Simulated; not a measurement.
# LiNbO2: interstitial N, part 2 of 4

What does interstitial N do to the electrons of LiNbO2? The defect is relaxed in a supercell and its densities are compared with the perfect crystal's.

DFT PBE, scalar-relativistic, plane waves, PAW.

## (3) Relaxing the defect cell


Contents of input.yaml:

```yaml
crystal:
  lattice:
    - [5.842, 0.0, 0.0]
    - [-2.921, 5.05932, 0.0]
    - [0.0, 0.0, 10.459]
  atoms:
    - { symbol: Li, position: [0.0077910758, 0.0035653866, -0.0037510682], spin: 0.5 }
    - { symbol: Li, position: [0.0, 0.5, 0.0] }
    - { symbol: Li, position: [0.5, 0.0, 0.0] }
    - { symbol: Li, position: [0.5, 0.5, 0.0] }
    - { symbol: Li, position: [0.0, 0.0, 0.5] }
    - { symbol: Li, position: [0.0, 0.5, 0.5] }
    - { symbol: Li, position: [0.5, 0.0, 0.5] }
    - { symbol: Li, position: [0.5, 0.5, 0.5] }
    - { symbol: Nb, position: [0.1673862829, 0.3423650637, 0.7482108789] }
    - { symbol: Nb, position: [0.1646735937, 0.8373542659, 0.7540032964] }
    - { symbol: Nb, position: [0.666667, 0.333333, 0.75] }
    - { symbol: Nb, position: [0.6700670244, 0.8308712979, 0.7511364656] }
    - { symbol: Nb, position: [0.333333, 0.166667, 0.25] }
    - { symbol: Nb, position: [0.333333, 0.666667, 0.25] }
    - { symbol: Nb, position: [0.833333, 0.166667, 0.25] }
    - { symbol: Nb, position: [0.833333, 0.666667, 0.25] }
    - { symbol: O, position: [0.166667, 0.333333, 0.1285] }
    - { symbol: O, position: [0.166667, 0.833333, 0.1285] }
    - { symbol: O, position: [0.666667, 0.333333, 0.1285] }
    - { symbol: O, position: [0.666667, 0.833333, 0.1285] }
    - { symbol: O, position: [0.3285386736, 0.1635588553, 0.6256454242] }
    - { symbol: O, position: [0.333333, 0.666667, 0.6285] }
    - { symbol: O, position: [0.8225203344, 0.159061601, 0.6262968527] }
    - { symbol: O, position: [0.8404398875, 0.6673490082, 0.6339205139] }
    - { symbol: O, position: [0.166667, 0.333333, 0.3715] }
    - { symbol: O, position: [0.166667, 0.833333, 0.3715] }
    - { symbol: O, position: [0.666667, 0.333333, 0.3715] }
    - { symbol: O, position: [0.666667, 0.833333, 0.3715] }
    - { symbol: O, position: [0.3387758446, 0.1601720205, 0.8705197734], spin: 0.5 }
    - { symbol: O, position: [0.333333, 0.666667, 0.8715] }
    - { symbol: O, position: [0.8295950312, 0.1631232346, 0.8686395178], spin: 0.5 }
    - { symbol: O, position: [0.8412854049, 0.666368368, 0.872468239], spin: 0.5 }
    - { symbol: "N", position: [0.0019626216, -0.0001827471, 0.8357503898], spin: 0.5 }
magnetization:
  spin_polarized: true
basis:
  ecutwfc: 420
  fft_grid_basis: typed
kpoints:
  mp_grid: { grid: [3, 3, 1] }
hamiltonian:
  xc: pbe
  pseudopotentials: { kind: paw }
scf:
  occupations: { method: gaussian, width: 0.05 }
output:
  forces: true
  stress: false
  eigenvalues: false
  bader: false
  write_density: false
  volumetric_format: npy
  populations: true
relax:
  adjacent_minimum: "off"
  max_steps: 30
  f_tol: 0.05
```

Command:

```
$ dft run input.yaml --threads 4 --pin off --max-ram 10240MiB --backend cpu --events-out ev --progress --plain --runs-dir out
```

The program printed:

```text
settings of this run that can trade accuracy for cost: output.eigenvalues: false. Do not mix this run's numbers with those of runs without the same settings; the input reference describes each key
Warning: RAYON_NUM_THREADS=4 ignored (pool sized by the plan → 4); use --threads N
Engine: dft, x86_64-unknown-linux-gnu
Pseudopotentials: kind: paw
Pseudopotential: Li, paw, valence charge 3, recommended cutoff 420 eV (normal), Li.paw
Pseudopotential: Nb, paw, valence charge 13, recommended cutoff 420 eV (normal), Nb.paw
Pseudopotential: O, paw, valence charge 6, recommended cutoff 420 eV (normal), O.paw
Pseudopotential: N, paw, valence charge 5, recommended cutoff 420 eV (normal), N.paw
Functional definition: PBE
  parameter kappa = 0.804
  parameter beta = 0.06672455060314922
  exchange = pbe_x(kappa = kappa, mu = beta*pi^2/3)
  correlation = pbe_c(beta = beta)
Crystal: 33 atoms, lattice volume = 309.132 Å³
Basis set: ecut = 420 eV, 6035 PW (Γ), exchange–correlation on 80×80×144 points (8 copies of the dense FFT grid, shifted against one another)
Bands: 149, of which v1, the nominal top of the filled ones, is band 115 counted from 1 (114 counted from 0)
Symmetry: 1 space group operations
Space group: P1 (ITA 1), of the structure as read, at distance tolerance 6.8e-5 Å
Magnetic group: BNS 1.1 (UNI 1), of the structure as read, at distance tolerance 6.8e-5 Å
k-points: 5 of 9 (time reversal used)
Non-local potential: Li, projectors of the file, l = 0: 3, l = 1: 2, l = 2: 1
Non-local potential: Nb, projectors of the file, l = 0: 3, l = 1: 2, l = 2: 2, l = 3: 1
Non-local potential: O, projectors of the file, l = 0: 2, l = 1: 2, l = 2: 1
Non-local potential: N, projectors of the file, l = 0: 2, l = 1: 2, l = 2: 1
PAW form: soft (Blöchl's): semilocal exchange-correlation on the pseudo side does not see the compensation charge
PAW one-centre angular grid: Li, 110 points (default); XC on 64 Gauss nodes
PAW one-centre angular grid: Nb, 590 points (default); XC on 64 Gauss nodes
PAW one-centre angular grid: O, 110 points (default); XC on 64 Gauss nodes
PAW one-centre angular grid: N, 110 points (default); XC on 64 Gauss nodes
Initial density: superposition of atomic densities (chi_scale 0.1, normalization cell, long waves kept (reshape's long-wave potential 0.32 eV rms))
Starting moments: Σ|m| = 2.5 μB on 5 of 33 sites
Initial wavefunctions: pseudopotential atomic-orbital guess
Functional: x = pbe(κ = 0.804, μ = 0.2195149727645171), c = pbe(β = 0.06672455060314922)
SCF iter   1: F=—  HF=-47536.029288 eV  |F-HF|=—  |Δ(HF+E_count)|=         —  Δρ=3.70e-2 (↑3.70e-2 ↓2.90e-2)  dr2=1.51e1  dr2_m=3.18e-1  M=0.853 μB ∫|m|=1.057 μB  β_m=0.30  ethr=3.10e-3  ⟨swp⟩=6.0  Hψ=5967  notcnv=0  defer=12
Mixer restart at iter 1: flushing history
preconditioner: auto → Resta (q_TF=auto, 2.595 Å⁻¹)  ε∞=5.9  [insulator: Δε(μ)=0.133 eV  Ē_g=11.662 eV  σ=0.050 eV  W_gap=0.67  n_scr=98 (ndim 8)  ℏωp=25.8 eV  f_vac=0.000  D(μ)=4.24/eV (n_scr^D=22)  ε∞_Penn≈5.9]
spin=Collinear: Resta preconditioning applied to the charge; magnetization (m = ρ↑ − ρ↓) channel mixes plain (no charge-response kernel on spin).
SCF iter   2: F=—  HF=-47536.253160 eV  |F-HF|=—  |Δ(HF+E_count)|=   2.24e-1  Δρ=2.33e-2 (↑2.33e-2 ↓2.20e-2)  dr2=5.33e0  dr2_m=1.82e-1  M=0.907 μB ∫|m|=1.044 μB  β_m=0.49  ethr=3.10e-3  ⟨swp⟩=2.0  Hψ=1864  notcnv=0  defer=208
SCF iter   3: F=—  HF=-47542.356018 eV  |F-HF|=—  |Δ(HF+E_count)|=    6.10e0  Δρ=1.25e-2 (↑9.24e-3 ↓1.25e-2)  dr2=1.35e0  dr2_m=5.19e-2  M=0.924 μB ∫|m|=0.962 μB  β_m=0.71  ethr=2.33e-3  ⟨swp⟩=2.0  Hψ=2139  notcnv=0  defer=281
SCF iter   4: F=—  HF=-47543.839313 eV  |F-HF|=—  |Δ(HF+E_count)|=    1.48e0  Δρ=4.90e-3 (↑4.90e-3 ↓4.74e-3)  dr2=3.53e-1  dr2_m=5.99e-3  M=0.785 μB ∫|m|=0.822 μB  β_m=0.70  ethr=5.88e-4  ⟨swp⟩=3.0  Hψ=2562  notcnv=0  defer=287
SCF iter   5: F=—  HF=-47543.802850 eV  |F-HF|=—  |Δ(HF+E_count)|=   3.65e-2  Δρ=1.91e-3 (↑1.91e-3 ↓1.72e-3)  dr2=5.05e-2  dr2_m=9.47e-4  M=0.830 μB ∫|m|=0.847 μB  β_m=0.73  ethr=1.54e-4  ⟨swp⟩=2.1  Hψ=2038  notcnv=0  defer=284
SCF iter   6: F=—  HF=-47543.809146 eV  |F-HF|=—  |Δ(HF+E_count)|=         —  Δρ=1.09e-3 (↑1.09e-3 ↓6.65e-4)  dr2=8.88e-3  dr2_m=8.45e-4  M=0.780 μB ∫|m|=0.796 μB  β_m=0.73  ethr=2.20e-5  ⟨swp⟩=2.0  Hψ=2080  notcnv=0  defer=284
SCF iter   7: F=—  HF=-47543.810659 eV  |F-HF|=—  |Δ(HF+E_count)|=   1.51e-3  Δρ=6.50e-4 (↑6.50e-4 ↓4.59e-4)  dr2=2.72e-3  dr2_m=4.88e-4  M=0.744 μB ∫|m|=0.759 μB  β_m=0.87  ethr=3.88e-6  ⟨swp⟩=2.0  Hψ=1806  notcnv=0  defer=284
SCF iter   8: F=—  HF=-47543.811357 eV  |F-HF|=—  |Δ(HF+E_count)|=   6.97e-4  Δρ=4.07e-4 (↑4.07e-4 ↓4.07e-4)  dr2=1.43e-3  dr2_m=2.69e-4  M=0.709 μB ∫|m|=0.723 μB  β_m=0.85  ethr=1.19e-6  ⟨swp⟩=2.0  Hψ=2156  notcnv=0  defer=284
SCF iter   9: F=—  HF=-47543.811366 eV  |F-HF|=—  |Δ(HF+E_count)|=   9.27e-6  Δρ=2.81e-4 (↑2.81e-4 ↓2.20e-4)  dr2=1.33e-4  dr2_m=1.55e-4  M=0.677 μB ∫|m|=0.691 μB  β_m=0.92  ethr=6.25e-7  ⟨swp⟩=2.0  Hψ=2175  notcnv=0  defer=284
SCF iter  10: F=—  HF=-47543.811459 eV  |F-HF|=—  |Δ(HF+E_count)|=   9.31e-5  Δρ=2.08e-4 (↑1.54e-4 ↓2.08e-4)  dr2=9.16e-5  dr2_m=8.10e-5  M=0.637 μB ∫|m|=0.651 μB  β_m=0.83  ethr=5.82e-8  ⟨swp⟩=2.0  Hψ=2532  notcnv=0  defer=284
SCF iter  11: F=—  HF=-47543.811562 eV  |F-HF|=—  |Δ(HF+E_count)|=   1.03e-4  Δρ=1.27e-4 (↑1.27e-4 ↓9.55e-5)  dr2=9.99e-5  dr2_m=1.83e-5  M=0.590 μB ∫|m|=0.603 μB  β_m=0.89  ethr=4.00e-8  ⟨swp⟩=2.5  Hψ=2688  notcnv=0  defer=284
SCF iter  12: F=—  HF=-47543.811576 eV  |F-HF|=—  |Δ(HF+E_count)|=   1.39e-5  Δρ=6.11e-5 (↑6.11e-5 ↓5.39e-5)  dr2=4.29e-5  dr2_m=1.31e-6  M=0.562 μB ∫|m|=0.574 μB  β_m=0.80  ethr=4.00e-8  ⟨swp⟩=2.0  Hψ=2499  notcnv=0  defer=284
SCF iter  13: F=—  HF=-47543.811574 eV  |F-HF|=—  |Δ(HF+E_count)|=   2.13e-6  Δρ=2.37e-5 (↑1.62e-5 ↓2.37e-5)  dr2=4.29e-6  dr2_m=3.69e-7  M=0.554 μB ∫|m|=0.567 μB  β_m=0.90  ethr=1.87e-8  ⟨swp⟩=2.0  Hψ=4056  notcnv=0
SCF iter  14: F=-47543.811573 eV  HF=-47543.811574 eV  |F-HF|=8.31e-7  |Δ(HF+E_count)|=   6.12e-7  Δρ=7.97e-6 (↑7.77e-6 ↓7.97e-6)  dr2=1.11e-6  dr2_m=4.83e-8  M=0.554 μB ∫|m|=0.567 μB  ethr=1.88e-9  ⟨swp⟩=2.9  Hψ=2732  notcnv=0
SCF 1 converged in 14 iterations: F = -47543.811573 eV  dr2 = 1.11e-6
relax step   1: F+E_penalty+E_count = -47543.81157339 eV  Δ(F+E_penalty+E_count) = +0.000e0 eV  max|allowed force component| = 8.822e0 eV/Å  Δτ_max = 0.0000 Å  (14 SCF iters, dr2 threshold 6.25e-5 eV, accepted)
[... from here on, the SCF cycles and remarks between the steps are left out ...]
relax step   2: F+E_penalty+E_count = -47548.49395776 eV  Δ(F+E_penalty+E_count) = -4.682e0 eV  max|allowed force component| = 3.863e0 eV/Å  Δτ_max = 0.1911 Å  (10 SCF iters, dr2 threshold 1.00e-4 eV, accepted)
relax step   3: F+E_penalty+E_count = -47549.47628779 eV  Δ(F+E_penalty+E_count) = -9.823e-1 eV  max|allowed force component| = 1.948e0 eV/Å  Δτ_max = 0.1591 Å  (7 SCF iters, dr2 threshold 1.00e-4 eV, accepted)
relax step   4: F+E_penalty+E_count = -47549.82000483 eV  Δ(F+E_penalty+E_count) = -3.437e-1 eV  max|allowed force component| = 4.754e-1 eV/Å  Δτ_max = 0.2000 Å  (7 SCF iters, dr2 threshold 1.00e-4 eV, accepted)
relax step   5: F+E_penalty+E_count = -47549.75772302 eV  Δ(F+E_penalty+E_count) = +6.228e-2 eV  max|allowed force component| = 1.192e0 eV/Å  Δτ_max = 0.1379 Å  (20 SCF iters, dr2 threshold 1.41e-5 eV, rejected (line search))
relax step   6: F+E_penalty+E_count = -47549.91297894 eV  Δ(F+E_penalty+E_count) = -9.297e-2 eV  max|allowed force component| = 1.648e-1 eV/Å  Δτ_max = 0.0667 Å  (12 SCF iters, accepted)
relax step   7: F+E_penalty+E_count = -47549.92515119 eV  Δ(F+E_penalty+E_count) = -1.217e-2 eV  max|allowed force component| = 8.193e-2 eV/Å  Δτ_max = 0.0521 Å  (10 SCF iters, accepted)
relax step   8: F+E_penalty+E_count = -47549.92648646 eV  Δ(F+E_penalty+E_count) = -1.335e-3 eV  max|allowed force component| = 7.519e-2 eV/Å  Δτ_max = 0.0113 Å  (10 SCF iters, accepted)
relax step   9: F+E_penalty+E_count = -47549.92703361 eV  Δ(F+E_penalty+E_count) = -5.471e-4 eV  max|allowed force component| = 9.935e-3 eV/Å  Δτ_max = 0.0132 Å  (9 SCF iters, accepted)
SCF converged after 9 iterations
Magnetization: 0.7375 μB (114.8688 up, 114.1312 down)
Absolute magnetization: 0.7506 μB (∫|ρ↑−ρ↓|, with the PAW one-centre terms)
Spin contamination: 0.0152 ħ² per cell (⟨S²⟩ above its minimum at these occupations)
Per-site moments (μB) at R_I (Å): [(0.00029886229944413393, 0.8468974043116251), (0.0009391602940158349, 0.813661251821425), (0.0009390126075329317, 0.8134994101462959), (0.0009385728143174418, 0.8134986539188238), (0.0003062245009811255, 0.8741283022827511), (0.00011262791108649816, 0.851139646098326), (0.00011258729047812514, 0.851052649558722), (0.00011269311940907678, 0.8509415615943783), (0.03452763654577324, 0.755610018402026), (0.03456151499312553, 0.7556570500208035), (0.05362485981525175, 0.8261130757429916), (0.03449897046766291, 0.7556689056327884), (0.0035256195803703596, 0.8761169771319759), (0.0033310960465998056, 0.8819238054833852), (0.0035194670913252114, 0.8761692009057581), (0.003522859754678436, 0.8761108917518936), (0.00100805302391481, 0.8817209067583653), (0.0010091712265298531, 0.881702183763937), (0.0013162249254480773, 0.8586131203602742), (0.0010072393278275052, 0.8817566937146687), (0.010502259185852346, 0.8566871219187372), (0.01929534255659892, 0.8509415615943783), (0.010469399083026491, 0.856615003118059), (0.010485018128204862, 0.8566439171565103), (0.0007928630892664162, 0.8787333657209712), (0.0007936654015710878, 0.8787581408676137), (0.0010830663180612895, 0.8736817834327065), (0.0007919817273129723, 0.8787434532725393), (0.03390455955113565, 0.8134986539188238), (0.00019648767178977343, 0.858981080168005), (0.03394495121730019, 0.8134994101462959), (0.03391168075441376, 0.8135663544975765), (0.05522791961597539, 0.755610018402026)]
Free energy (F): -47549.927034 eV
Harris-Foulkes:  -47549.927034 eV  (|F-HF|=7.79e-9)
Internal energy: -47549.920477 eV  (E = F + TS)
E sigma→0 (E₀):  -47549.923755 eV
Entropy (-TS):   -0.006557 eV (-0.199 meV/atom)
Fermi energy:    12.872473 eV
--- Per-component energies (eV) ---
  E_band       = -1277.807641
  E_kinetic    = 6328.836572
  E_local      = -13314.712702  (includes V_loc(G=0)·N_el)
  E_nonlocal   = 1492.795191
  E_hartree    = 4598.063005
  E_xc         = -2757.631728
  E_vxc        = -3433.431983  (∫ρ·V_xc dr)
  E_paw        = -27408.699905  (= ΣΔE_a)
  E_vpaw       = -1547.461026  (= ΣTr[D̂ρ^β])
  E_aug_tail   = 0.039589  (compensation charges beyond the density's cutoff)
  E_ewald      = -16488.610499
  E_smearing   = -0.006557  (= −TS)
  E_closure    = -0.000000  (closes the sum)
  Σ components = -47549.927034   (vs F -47549.927034, Δ=0.00e0)
--- Forces (eV/Å), atoms counted from 1 ---
  atom   1  Li    -0.00039196    -0.00050075    -0.00202281
  atom   2  Li    -0.00204662    -0.00073656     0.00712673
  atom   3  Li    -0.00005684     0.00177965     0.00993593
  atom   4  Li     0.00168345    -0.00067160     0.00966027
  atom   5  Li    -0.00015534     0.00010718     0.00526511
  atom   6  Li    -0.00003901    -0.00011642     0.00120283
  atom   7  Li    -0.00002683     0.00057387     0.00084631
  atom   8  Li     0.00080338    -0.00095625     0.00044179
  atom   9  Nb    -0.00246606     0.00376871     0.00236756
  atom  10  Nb     0.00089907    -0.00030663    -0.00117742
  atom  11  Nb     0.00094666     0.00071059    -0.00784499
  atom  12  Nb     0.00221737    -0.00072702     0.00194893
  atom  13  Nb    -0.00451864    -0.00124437     0.00562878
  atom  14  Nb     0.00027657    -0.00045103     0.00512028
  atom  15  Nb     0.00406327    -0.00166276     0.00218709
  atom  16  Nb    -0.00118677     0.00356110     0.00495544
  atom  17  O      0.00205928     0.00009222    -0.00709674
  atom  18  O      0.00170651    -0.00035321    -0.00701805
  atom  19  O      0.00017912    -0.00078926    -0.00635630
  atom  20  O      0.00139567    -0.00075268    -0.00542463
  atom  21  O     -0.00004266    -0.00054331    -0.00072630
  atom  22  O     -0.00046554     0.00102804     0.00345130
  atom  23  O      0.00016362     0.00095829     0.00234629
  atom  24  O      0.00004783     0.00105206     0.00034832
  atom  25  O     -0.00072468     0.00215260    -0.00457994
  atom  26  O     -0.00029434     0.00030225    -0.00340999
  atom  27  O     -0.00037184    -0.00069073    -0.00687052
  atom  28  O     -0.00202206     0.00012638    -0.00572357
  atom  29  O     -0.00077634    -0.00192434    -0.00104054
  atom  30  O     -0.00013229     0.00018323    -0.00220696
  atom  31  O      0.00110334    -0.00157297    -0.00115392
  atom  32  O     -0.00130584     0.00191875    -0.00288231
  atom  33  N     -0.00052472    -0.00431485     0.00274823
  max |Σ_I F_I| component: 4.62e-5 eV/Å
--- Relaxed structure (9 steps of the walk, 8 accepted, 0 SCFs on fresh bases) ---
  F+E_penalty+E_count = -47549.92703361 eV   max|allowed force component| = 9.935e-3 eV/Å
  atoms:
    - { symbol: Li, position: [0.0004755175898641056, -0.00012340335760154417, -0.00970612283706266] }
    - { symbol: Li, position: [-0.013735815354116443, 0.49270005416865337, 0.00274316455978514] }
    - { symbol: Li, position: [0.5074935237391976, 0.013973060722706366, 0.0026680283866290563] }
    - { symbol: Li, position: [0.5075144450748882, 0.49277534624950925, 0.0026686823882434213] }
    - { symbol: Li, position: [0.00040438953605370366, -0.00020368510797573819, 0.5058017883000296] }
    - { symbol: Li, position: [-0.0037795380397030176, 0.49771495046001074, 0.5016386984884728] }
    - { symbol: Li, position: [0.5024427931840258, 0.003920980034198391, 0.5016490032968268] }
    - { symbol: Li, position: [0.5024558381207387, 0.4978013091428559, 0.5016481793767952] }
    - { symbol: Nb, position: [0.17587671344558292, 0.3507114810092111, 0.7508261113818043] }
    - { symbol: Nb, position: [0.1758414545315227, 0.8243355601408501, 0.7508528839928542] }
    - { symbol: Nb, position: [0.6670718740031919, 0.33313764411217955, 0.7518489796418367] }
    - { symbol: Nb, position: [0.649478535262064, 0.8243582156741396, 0.7508309180437449] }
    - { symbol: Nb, position: [0.33307512160253017, 0.16614319488340054, 0.25133242941054545] }
    - { symbol: Nb, position: [0.3337103858802013, 0.6664625417797185, 0.25089437449265145] }
    - { symbol: Nb, position: [0.8340221860367238, 0.166137752798518, 0.2513535798320462] }
    - { symbol: Nb, position: [0.8340400944536766, 0.6671148377127808, 0.25133471566932997] }
    - { symbol: O, position: [0.16683034218519632, 0.33278399928538777, 0.12545828870953366] }
    - { symbol: O, position: [0.1668579575674457, 0.8333144915102537, 0.12545245609175276] }
    - { symbol: O, position: [0.667052868448102, 0.3331443351085009, 0.12829613306456633] }
    - { symbol: O, position: [0.6673683185733729, 0.8333215620248939, 0.12544978310232072] }
    - { symbol: O, position: [0.34348979331281393, 0.17135108521901937, 0.6220526994159528] }
    - { symbol: O, position: [0.33371791279209423, 0.6664594297571035, 0.6123957210761454] }
    - { symbol: O, position: [0.8288347774008427, 0.17132068209443807, 0.6220198772770176] }
    - { symbol: O, position: [0.828852927625255, 0.6567014499337359, 0.6220448428235106] }
    - { symbol: O, position: [0.1666353758158196, 0.3322737701048235, 0.3762488211679042] }
    - { symbol: O, position: [0.1666467858104076, 0.8335370945112439, 0.3762378233556847] }
    - { symbol: O, position: [0.6670536968076908, 0.3331491960698493, 0.3765166270828723] }
    - { symbol: O, position: [0.6678866735882308, 0.8335266187254401, 0.3762581176873462] }
    - { symbol: O, position: [0.3815593483993021, 0.19043608706224244, 0.8844897089793347] }
    - { symbol: O, position: [0.33374726312904857, 0.6664623375620718, 0.8785593073755541] }
    - { symbol: O, position: [0.809820194144854, 0.19038506082113954, 0.8844835227968618] }
    - { symbol: O, position: [0.809894890986805, 0.6186568047264076, 0.8844956249016488] }
    - { symbol: N, position: [0.00040012894627625075, -0.00017849033970676866, 0.7939955141674611] }
--- Löwdin populations: 33 sites ---
  site symbol       q [e]    m [muB]
     0     Li      2.2515     0.0001
     1     Li      2.2622     0.0024
     2     Li      2.2622     0.0024
     3     Li      2.2622     0.0024
     4     Li      2.2580     0.0010
     5     Li      2.2630     0.0009
     6     Li      2.2630     0.0009
     7     Li      2.2630     0.0009
     8     Nb     12.0654     0.0954
     9     Nb     12.0654     0.0954
    10     Nb     11.9499     0.1341
    11     Nb     12.0655     0.0953
    12     Nb     12.1130     0.0069
    13     Nb     12.1143     0.0070
    14     Nb     12.1130     0.0069
    15     Nb     12.1130     0.0069
    16      O      6.7098     0.0011
    17      O      6.7098     0.0011
    18      O      6.7121     0.0014
    19      O      6.7098     0.0011
    20      O      6.7803     0.0124
    21      O      6.7675     0.0216
    22      O      6.7804     0.0123
    23      O      6.7803     0.0123
    24      O      6.7094     0.0009
    25      O      6.7094     0.0009
    26      O      6.7189     0.0011
    27      O      6.7094     0.0009
    28      O      6.7370     0.0426
    29      O      6.6543    -0.0014
    30      O      6.7370     0.0426
    31      O      6.7370     0.0426
    32      N      5.3912     0.0717
  spilling = 0.005511 (of n_electrons = 229.000000)
settings of this run that can trade accuracy for cost: output.eigenvalues: false. Do not mix this run's numbers with those of runs without the same settings; the input reference describes each key
```

Wall time 3 min (4 threads of Intel Xeon Platinum 8259CL at 2.50GHz (Skylake/Cascade Lake), shared host); peak memory 1.4 GiB.

```
step  energy from step 1 (eV)  largest force component (eV/Å)
   1                    0.000                           8.822
   2                   -4.682                           3.863
   3                   -5.665                           1.948
   4                   -6.008                           0.475
   5                   -5.946                           1.192
   6                   -6.101                           0.165
   7                   -6.114                           0.082
   8                   -6.115                           0.075
   9                   -6.115                           0.010
```

(Part 2 of 4 ends here.)
